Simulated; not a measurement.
# BiPt: response to strain

BiPt is deformed so: equal xy, yz and zx engineering shear strains of -2 %. What stress and forces result, by LAPW, PAW and all-electron datasets made for the crystal?

Program: an electronic-structure code. Level of theory: DFT LDA, scalar-relativistic. These are calculated values, not measurements.

1 further run of the same task is left out (it didn't finish). Runs told in other sessions of the task aren't counted.

**1. The structure to begin with**

Symmetry: P6_3/mmc, No. 194, hexagonal system. The conventional cell has a = 4.315 Å, b = 4.315 Å, c = 5.490 Å, α = 90.00°, β = 90.00°, γ = 120.00°. Around Bi (site symmetry -6m2) lie 6 Pt at 2.84 Å. Around Pt (site symmetry -3m) lie 2 Pt at 2.75 Å and 6 Bi at 2.84 Å.

Coordinates:

```
Bi Pt
1.0
     4.31500    0.00000    0.00000
    -2.15750    3.73690    0.00000
     0.00000    0.00000    5.49000
Bi Pt
2 2
Direct
  0.33333 0.66667 0.25000
  0.66667 0.33333 0.75000
  0.00000 0.00000 0.00000
  0.00000 0.00000 0.50000
```

Atoms are numbered in the order of the input: Bi1, Bi2, Pt3, Pt4.

**2. The deformed structure**

Space group P6_3/mmc before, P-1 after.

**3. All-electron LAPW**

File input.yaml:

```yaml
crystal:
  lattice:
    - [4.3150001657, -0.0431500017, -0.0431500017]
    - [-2.1948690805, 3.7584747616, -0.0157939968]
    - [-0.0549, -0.0549, 5.49]
  atoms:
    - { symbol: Bi, position: [0.3333333333, 0.6666666667, 0.25] }
    - { symbol: Bi, position: [0.6666666667, 0.3333333333, 0.75] }
    - { symbol: Pt, position: [0.0, 0.0, 0.0] }
    - { symbol: Pt, position: [0.0, 0.0, 0.5] }
kpoints:
  mp_grid: { grid: [9, 9, 6] }
  band_path:
    path:
      - [0.0, 0.0, 0.0]
      - [0.0, 0.0, 0.5]
      - [-0.5, 0.5, 0.0]
      - [0.0, 0.0, 0.0]
      - [0.0, -0.5, 0.0]
      - [-0.5, 0.0, 0.5]
      - [0.0, 0.0, 0.0]
      - [-0.5, 0.0, 0.0]
      - [0.0, -0.5, 0.5]
    npoints: 5
scf:
  occupations: { method: fermi_dirac, width: 0.05 }
hamiltonian:
  xc: lda
  pseudopotentials: { kind: all_electron, lapw: { basis_error: 0.0005 } }
output:
  forces: true
  stress: true
  eigenvalues: true
```

Command:

```bash
> dft run input.yaml --threads 1 --pin off --max-ram 4096MiB --backend cpu --events-out ev --progress --plain --runs-dir out
```

What it wrote, shortened:

```text
LAPW: plane waves up to 8.832 Å⁻¹, error target 5.0e-4 eV per atom; small_component_spin mean_spin; Pt in spheres of 1.373 Å, 42 of its electrons in bands, Dirac shells []; Bi in spheres of 1.381 Å, 47 of its electrons in bands, Dirac shells []
[...]
Pseudopotentials: kind: all_electron
Pseudopotential: Bi, LAPW, valence charge 47, Koelling and Harmon's equation, gaussian nucleus
Pseudopotential: Pt, LAPW, valence charge 42, Koelling and Harmon's equation, gaussian nucleus
Functional definition: SPW92
[...]
Crystal: 4 atoms, lattice volume = 88.498 Å³
Basis set: ecut = 297.2113785255017 eV, 1013 PW (Γ), exchange–correlation at level 2
Bands: 107, of which v1, the nominal top of the filled ones, is band 89 counted from 1 (88 counted from 0)
Symmetry: 2 space group operations
Space group: P-1 (ITA 2), of the structure as read, at distance tolerance 4.5e-5 Å
k-points: 244 of 486
[...]
SCF iter   1: F=—  HF=-2172151.482632 eV  |F-HF|=—  |Δ(HF+E_count)|=         —  Δρ=1.90e-2  dr2=2.11e-1  ethr=1.18e-4  ⟨swp⟩=3.0  Hψ=157942  notcnv=0
[...]
the basis was enlarged: its passes take 747.7 KiB over the memory plan, 1 of 1 planned eigensolver slots
[...]
SCF iter   8: F=-2172151.031460 eV  HF=-2172151.031460 eV  |F-HF|=9.31e-10  |Δ(HF+E_count)|=   4.80e-8  Δρ=3.93e-6  dr2=8.43e-9  ethr=6.41e-11  ⟨swp⟩=2.0  Hψ=75874  notcnv=0
[...]
NSCF: frozen V_eff on 41 k-points
SCF converged after 8 iterations
Free energy (F): -2172151.031460 eV
[...]
E sigma→0 (E₀):  -2172151.021743 eV
Entropy (-TS):   -0.019435 eV (-4.859 meV/atom)
Fermi energy:    20.733905 eV
[...]
--- Forces (eV/Å), atoms counted from 1 ---
  atom   1  Bi    -0.12166899    -0.00439242    -0.00944961
  atom   2  Bi     0.12166899     0.00439242     0.00944961
  atom   3  Pt     0.00000000     0.00000000     0.00000000
  atom   4  Pt     0.00000000     0.00000000     0.00000000
[...]
--- Stress (GPa, compression-positive) ---
        0.395166       0.856165       0.830794
        0.856165       0.344819       0.825049
        0.830794       0.825049      -0.938537
  P = ⅓ Tr σ = -0.0662 GPa (-0.662 kbar)
--- Band table (eV; the first three rows and the last of 244) ---
[...]
```

It took 13 min on 1 thread of AMD EPYC 7R43 (Zen 3), shared host; peak memory 3.7 GiB.

Read from it: pressure -0.07 GPa; no gap; largest force 0.122 eV/Å.

**4. PAW on the default files**

File input.yaml:

```yaml
crystal:
  lattice:
    - [4.3150001657, -0.0431500017, -0.0431500017]
    - [-2.1948690805, 3.7584747616, -0.0157939968]
    - [-0.0549, -0.0549, 5.49]
  atoms:
    - { symbol: Bi, position: [0.3333333333, 0.6666666667, 0.25] }
    - { symbol: Bi, position: [0.6666666667, 0.3333333333, 0.75] }
    - { symbol: Pt, position: [0.0, 0.0, 0.0] }
    - { symbol: Pt, position: [0.0, 0.0, 0.5] }
kpoints:
  mp_grid: { grid: [9, 9, 6] }
scf:
  occupations: { method: fermi_dirac, width: 0.05 }
hamiltonian:
  xc: lda
  pseudopotentials: { kind: paw }
output:
  forces: true
  stress: true
  eigenvalues: true
  efg: { contact_densities: true }
```

Command:

```bash
> dft run input.yaml --threads 1 --pin off --max-ram 4096MiB --backend cpu --events-out ev --progress --plain --runs-dir out
```

What it wrote, shortened:

```text
Pt, Bi: output.efg is read without spin–orbit coupling, which moves field gradients at and beside such atoms by some per cent and up to a factor of two; PAW files take it under magnetization.noncollinear and magnetization.spin_orbit
[...]
Pseudopotentials: kind: paw
Pseudopotential: Bi, paw, valence charge 15, recommended cutoff 420 eV (normal)
Pseudopotential: Pt, paw, valence charge 18, recommended cutoff 420 eV (normal)
[... 1 set-up line as earlier in the session ...]
[...]
Crystal: 4 atoms, lattice volume = 88.498 Å³
Basis set: ecut = 420 eV, 1743 PW (Γ)
Bands: 40, of which v1, the nominal top of the filled ones, is band 33 counted from 1 (32 counted from 0)
[... 2 set-up lines as earlier in the session ...]
k-points: 244 of 486
[...]
--- Stress (GPa, compression-positive) ---
        0.371968       0.857572       0.832431
        0.857572       0.321602       0.826752
        0.832431       0.826752      -0.950364
  P = ⅓ Tr σ = -0.0856 GPa (-0.856 kbar)
--- PAW observables at the nuclei: V_zz in 10²¹ V/m², potentials from the cell's mean, atoms counted from 1 ---
  atom   1  Bi V_zz =    -6.727933   η = 0.6532   by run symmetry: allowed
            electrostatic potential = -17838.224440 V   contact ρ = 17837424.024461 e/Å³
  atom   2  Bi V_zz =    -6.727933   η = 0.6532   by run symmetry: allowed
            electrostatic potential = -17838.224440 V   contact ρ = 17837424.024461 e/Å³
  atom   3  Pt V_zz =   -11.117904   η = 0.1102   by run symmetry: allowed
            electrostatic potential = -16121.675825 V   contact ρ = 12038618.596110 e/Å³
  atom   4  Pt V_zz =   -11.055333   η = 0.1509   by run symmetry: allowed
            electrostatic potential = -16121.676579 V   contact ρ = 12038619.282816 e/Å³
--- Band table (eV; the first three rows and the last of 244) ---
[...]
```

Wall time 43 s (1 thread of AMD EPYC 7R43 (Zen 3), shared host); peak memory 0.85 GiB.

In short: pressure -0.09 GPa; no gap; largest force 0.122 eV/Å; Vzz Bi1 -6.73 (η = 0.65), Pt3 -11.12 (η = 0.11), Pt4 -11.06 (η = 0.15) (10²¹ V/m²).

**5. All-electron PAW on datasets made for the crystal**

Edit input.yaml of step 4 so:

```diff
@@ -16,3 +16,3 @@
   xc: lda
-  pseudopotentials: { kind: paw }
+  pseudopotentials: { kind: all_electron, datasets: crystal }
 output:
```

Command:

```bash
> dft run input.yaml --threads 1 --pin off --max-ram 4096MiB --backend cpu --events-out ev --progress --plain --runs-dir out
```

What it wrote, shortened:

```text
[...]
band count auto-derived: 31 (N_el = 50.0; filled up to band 25; 30 by the electrons, moments and atoms)
Pt, Bi: output.efg is read without spin–orbit coupling, which moves field gradients at and beside such atoms by some per cent and up to a factor of two; PAW files take it under magnetization.noncollinear and magnetization.spin_orbit
[...]
[... 1 set-up line as earlier in the session ...]
Pseudopotential: Bi, paw, valence charge 15, recommended cutoff 280 eV (normal), Koelling and Harmon's equation, gaussian nucleus
Pseudopotential: Pt, paw, valence charge 18, recommended cutoff 280 eV (normal), Koelling and Harmon's equation, gaussian nucleus
[... 1 set-up line as earlier in the session ...]
[...]
Crystal: 4 atoms, lattice volume = 88.498 Å³
Basis set: ecut = 280 eV, 941 PW (Γ)
Bands: 31, of which v1, the nominal top of the filled ones, is band 25 counted from 1 (24 counted from 0)
[...]
        0.395840       0.856286       0.830926
        0.856286       0.345484       0.825183
        0.830926       0.825183      -0.937976
  P = ⅓ Tr σ = -0.0656 GPa (-0.656 kbar)
  It holds what live shells' own plane waves past their cutoff add
--- PAW observables at the nuclei: V_zz in 10²¹ V/m², potentials from the cell's mean, atoms counted from 1 ---
  atom   1  Bi V_zz =    -6.654552   η = 0.6794   by run symmetry: allowed
            electrostatic potential = -17831.164099 V   contact ρ = 17824248.706583 e/Å³
  atom   2  Bi V_zz =    -6.654552   η = 0.6794   by run symmetry: allowed
            electrostatic potential = -17831.164099 V   contact ρ = 17824248.706583 e/Å³
  atom   3  Pt V_zz =   -11.344367   η = 0.1095   by run symmetry: allowed
            electrostatic potential = -16115.196141 V   contact ρ = 12031257.386972 e/Å³
  atom   4  Pt V_zz =   -11.278829   η = 0.1511   by run symmetry: allowed
            electrostatic potential = -16115.196027 V   contact ρ = 12031258.071524 e/Å³
--- Band table (eV; the first three rows and the last of 244) ---
[...]
```

Wall time 2.1 min (1 thread of AMD EPYC 7R43 (Zen 3), shared host); peak memory 1.9 GiB.

This run gives: pressure -0.07 GPa; no gap; largest force 0.122 eV/Å; Vzz Bi1 -6.65 (η = 0.68), Pt3 -11.34 (η = 0.11), Pt4 -11.28 (η = 0.15) (10²¹ V/m²).

**6. Stress and forces compared**

Stress (GPa, compression positive):

| method | xx | yy | zz | yz | xz | xy |
| --- | --- | --- | --- | --- | --- | --- |
| LAPW | 0.40 | 0.34 | -0.94 | 0.83 | 0.83 | 0.86 |
| PAW | 0.37 | 0.32 | -0.95 | 0.83 | 0.83 | 0.86 |
| crystal datasets | 0.40 | 0.35 | -0.94 | 0.83 | 0.83 | 0.86 |

Forces (eV/Å):

| atom | LAPW x | LAPW y | LAPW z | PAW x | PAW y | PAW z | crystal datasets x | crystal datasets y | crystal datasets z |
| --- | --- | --- | --- | --- | --- | --- | --- | --- | --- |
| Bi1 | -0.122 | -0.004 | -0.009 | -0.122 | -0.004 | -0.009 | -0.122 | -0.004 | -0.009 |
| Bi2 | 0.122 | 0.004 | 0.009 | 0.122 | 0.004 | 0.009 | 0.122 | 0.004 | 0.009 |
| Pt3 | 0.000 | 0.000 | 0.000 | 0.000 | 0.000 | 0.000 | 0.000 | 0.000 | 0.000 |
| Pt4 | 0.000 | 0.000 | 0.000 | 0.000 | 0.000 | 0.000 | 0.000 | 0.000 | 0.000 |

| method | pressure (GPa) | largest force (eV/Å) | Vzz Bi1 (10²¹ V/m²) | Vzz Pt3 (10²¹ V/m²) | Vzz Pt4 (10²¹ V/m²) | SCF cycles, by the record's count |
| --- | --- | --- | --- | --- | --- | --- |
| LAPW | -0.07 | 0.122 | – | – | – | 8 |
| PAW | -0.09 | 0.122 | -6.73 | -11.12 | -11.06 | 6 |
| crystal datasets | -0.07 | 0.122 | -6.65 | -11.34 | -11.28 | 10 |

**7. Results**

| quantity | value |
| --- | --- |
| pressure | LAPW -0.07, PAW -0.09, crystal datasets -0.07 GPa |
| largest shear or deviatoric stress (LAPW) | 0.87 GPa |

In words: The largest part of the stress beyond the pressure is 0.87 GPa in size; the atoms are carried along and not relaxed. No run of the undeformed cell stands beside it, so pressure and stress hold what the given cell had before the change, as far as its symmetry allows. PAW: stress within 0.03 GPa of LAPW, forces within 1 meV/Å. Crystal datasets: stress within 0.01 GPa of LAPW, forces within 1 meV/Å. Spin-orbit coupling is left out, though the cell holds Bi; in elements this heavy it can shift bands and gaps by tenths of an eV.
